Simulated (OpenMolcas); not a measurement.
# Pd²⁺ among point charges: CASSCF and CASPT2 levels and susceptibility, part 2 of 2

Aim: the splitting of the states of Pd²⁺ in the field of 2 point charges, its lowest levels with spin-orbit coupling and its magnetic susceptibility.

OpenMolcas 26.06; ANO-RCC-VTZP, DKH2, active space 8 electrons in 5 orbitals (4d), orbitals: per spin and parity. Surroundings: 2 point charges of -1 e arranged as a linear pair (D∞h), 1.89 Å from the ion.

## 6. CASPT2: IPEA 0.25, imaginary shift 0.1 (closed shells correlated: 4s 4p)

a.inp reads:

```
>>> COPY JOB001 $Project.JobIph
&CASPT2
Multistate=10 1 2 3 4 5 6 7 8 9 10
NoMult
Frozen=8 6
IPEA=0.25
Imaginary=0.1
MaxIter=60
WThr=0.0 0.3 0.05
PrWF=0.5
NoMix
>>> COPY JOB002 $Project.JobIph
&CASPT2
Multistate=15 1 2 3 4 5 6 7 8 9 10 11 12 13 14 15
NoMult
Frozen=8 6
IPEA=0.25
Imaginary=0.1
MaxIter=60
WThr=0.0 0.3 0.05
PrWF=0.5
NoMix
```

Started as:

```
> OMP_NUM_THREADS=1 MOLCAS_MEM=1689 MOLCAS_PROJECT=a pymolcas a.inp > a.log
```

The log of the run:

```text
Orbital specifications:
      -----------------------

      Symmetry species                           1   2
                                                ag  au
      Frozen orbitals                            8   6
      Inactive orbitals                          1   3
      Active orbitals                            5   0
      Secondary orbitals                        22  23
      Deleted orbitals                           0   0
      Number of basis functions                 36  32
Type of calculation                        SS-CASPT2
      Fock operator                              state-specific
      IPEA shift                                 0.25
      Real shift                                 0.00
      Imaginary shift                            0.10
      The input orbitals will be transformed to quasi-canonical
Reference energy:       -5042.1916300508
      E2 (Non-variational):      -0.5166525494
      Shift correction:          -0.0001953454
      E2 (Variational):          -0.5168478948
      Total energy:           -5042.7084779456
      Residual norm:              0.0000000549
      Reference weight:           0.92119
      Contributions to the CASPT2 correlation energy
      Active & Virtual Only:         -0.2227783593
      One Inactive Excited:          -0.2115321555
      Two Inactive Excited:          -0.0823420345
Reference energy:       -5042.1916300508
      E2 (Non-variational):      -0.5166525399
      Shift correction:          -0.0001953452
      E2 (Variational):          -0.5168478851
      Total energy:           -5042.7084779359
      Residual norm:              0.0000000549
      Reference weight:           0.92119
      Contributions to the CASPT2 correlation energy
      Active & Virtual Only:         -0.2227783477
      One Inactive Excited:          -0.2115321573
      Two Inactive Excited:          -0.0823420350
::    CASPT2 Root  1     Total energy:  -5042.70847795
::    CASPT2 Root  2     Total energy:  -5042.70847794
::    CASPT2 Root  3     Total energy:  -5042.70144260
::    CASPT2 Root  4     Total energy:  -5042.69543012
::    CASPT2 Root  5     Total energy:  -5042.69543116
::    CASPT2 Root  6     Total energy:  -5042.68115029
::    CASPT2 Root  7     Total energy:  -5042.68115170
::    CASPT2 Root  8     Total energy:  -5042.65094112
::    CASPT2 Root  9     Total energy:  -5042.65094108
::    CASPT2 Root 10     Total energy:  -5042.60829902
Orbital specifications:
      -----------------------

      Symmetry species                           1   2
                                                ag  au
      Frozen orbitals                            8   6
      Inactive orbitals                          1   3
      Active orbitals                            5   0
      Secondary orbitals                        22  23
      Deleted orbitals                           0   0
      Number of basis functions                 36  32
Type of calculation                        SS-CASPT2
      Fock operator                              state-specific
      IPEA shift                                 0.25
      Real shift                                 0.00
      Imaginary shift                            0.10
      The input orbitals will be transformed to quasi-canonical
Reference energy:       -5042.1511437969
      E2 (Non-variational):      -0.5185712360
      Shift correction:          -0.0001688219
      E2 (Variational):          -0.5187400580
      Total energy:           -5042.6698838548
      Residual norm:              0.0000000545
      Reference weight:           0.92274
      Contributions to the CASPT2 correlation energy
      Active & Virtual Only:         -0.2256549248
      One Inactive Excited:          -0.2084022779
      Two Inactive Excited:          -0.0845140333
Reference energy:       -5042.1367626680
      E2 (Non-variational):      -0.5261364037
      Shift correction:          -0.0001857885
      E2 (Variational):          -0.5263221922
      Total energy:           -5042.6630848602
      Residual norm:              0.0000000502
      Reference weight:           0.91989
      Contributions to the CASPT2 correlation energy
      Active & Virtual Only:         -0.2285143409
      One Inactive Excited:          -0.2132038227
      Two Inactive Excited:          -0.0844182401
::    CASPT2 Root  1     Total energy:  -5042.66988385
::    CASPT2 Root  2     Total energy:  -5042.66308486
::    CASPT2 Root  3     Total energy:  -5042.66308487
::    CASPT2 Root  4     Total energy:  -5042.65808822
::    CASPT2 Root  5     Total energy:  -5042.65808921
::    CASPT2 Root  6     Total energy:  -5042.63192602
::    CASPT2 Root  7     Total energy:  -5042.63192602
::    CASPT2 Root  8     Total energy:  -5042.63194353
::    CASPT2 Root  9     Total energy:  -5042.63018631
::    CASPT2 Root 10     Total energy:  -5042.63018631
::    CASPT2 Root 11     Total energy:  -5042.61125051
::    CASPT2 Root 12     Total energy:  -5042.61115604
::    CASPT2 Root 13     Total energy:  -5042.58062829
::    CASPT2 Root 14     Total energy:  -5042.58052061
::    CASPT2 Root 15     Total energy:  -5042.50719968
```

Time for this run: 2.4 s (1 thread of AMD EPYC 9R45 (Zen 5), shared host).

SS-CASPT2: lowest energy less the reference's lowest, -0.5168 hartree; reference weights 0.914 to 0.923.

Spin-free states, with their symmetry labels:

| state | degeneracy | E (cm-1) | free-ion L (%) |
| --- | --- | --- | --- |
| 3Pi | 2 | 0 | F (89) |
| 3Sigma | 1 | 1544 | F (95) |
| 3Delta | 2 | 2864 | F (100) |
| 3Phi | 2 | 5998 | F (100) |
| 1Sigma | 1 | 8470 | D (53) |
| 1Pi | 2 | 9963 | G (50) |
| 1Delta | 2 | 11059 | D (94) |
| 3Pi | 2 | 12628 | P (89) |
| 1Sigma | 1 | 16797 | G (55) |
| 1Delta | 2 | 16801 | G (94) |
| 1Pi | 2 | 17183 | D (50) |
| 1Phi | 2 | 21349 | G (100) |
| 3Sigma | 1 | 21987 | P (95) |
| 1Gamma | 2 | 28072 | G (100) |
| 1Sigma | 1 | 44175 | S (95) |

With spin-orbit coupling:

```csv
E (cm-1),Degeneracy,2S+1,g
0,1,3,
47,2,3,0.00 0.00 2.39
140,2,3,0.00 0.00 5.71
2420,1,3,
2610,2,3,0.00 0.00 7.86
3970,2,3,0.00 0.00 3.30
4610,1,3,
4630,2,3,0.00 0.00 4.20
5350,2,3,0.00 0.00 10.00
6090,2,3,0.00 0.00 0.38
8020,2,3,0.00 0.00 6.14
8820,2,3,0.00 0.00 2.72
10690,1,1,
11530,2,1,0.00 0.00 1.97
12560,2,3,0.00 0.00 4.66
14330,2,3,0.00 0.00 2.00
14590,1,3,
15030,1,3,
15270,2,1,0.00 0.00 4.66
18750,1,1,
18750,2,1,0.00 0.00 4.05
19450,2,1,0.00 0.00 2.05
23140,2,1,0.00 0.00 6.01
23810,1,3,
```

Powder χT (cm³ K/mol): 0.20 at 2 K, 0.49 at 5 K, 0.99 at 10 K, 1.83 at 20 K, 2.79 at 50 K, 3.06 at 100 K, 3.11 at 150 K, 3.13 at 200 K, 3.14 at 250 K, 3.14 at 300 K.

## 7. The methods side by side

A. CASSCF
B. SS-CASPT2, IPEA 0.25, imaginary shift 0.1 (closed shells correlated: 4s 4p)

| method | ground state | first state of that spin (cm-1) | first gap with spin-orbit (cm-1) | χT at 300 K |
| --- | --- | --- | --- | --- |
| A | 3Pi | 3Sigma 1103 | 49.2 | 3.29 |
| B | 3Pi | 3Sigma 1544 | 46.9 | 3.14 |

## 8. What came out

This closing draws on all 2 parts.

| quantity | value |
| --- | --- |
| method | SS-CASPT2, IPEA 0.25, imaginary shift 0.1 (closed shells correlated: 4s 4p) |
| spin-free ground state | 3Pi, 2-fold in its orbital part |
| first state of the same spin within the active space | 3Sigma at 1540 cm⁻¹ |
| lowest level | 1-fold |
| next level | 46.9 cm⁻¹ |
| χT at 300 K | 3.14 cm³ K/mol |
| effective moment at 300 K | 5.01 μB |

Cost by method:

| method | time of its own steps | time with the reference |
| --- | --- | --- |
| A. CASSCF | 4.1 s | 4.1 s |
| B. SS-CASPT2, IPEA 0.25, imaginary shift 0.1, +4s 4p | 2.4 s | 6.5 s |

Times are of one thread on a shared host.

**Reading.** The spin-free ground state (3Pi) comes to 89 % from free-ion F terms and keeps the highest spin of the shell. χT at 300 K is 3.14, against 1.00 cm³ K/mol for the spin alone, so orbital moment adds to it. CASPT2 does not keep the components of a term degenerate, and the means are used. The field of point charges can differ much from that of real complexes. Point charges carry no covalency, so the field is a model and not that of real ligands.
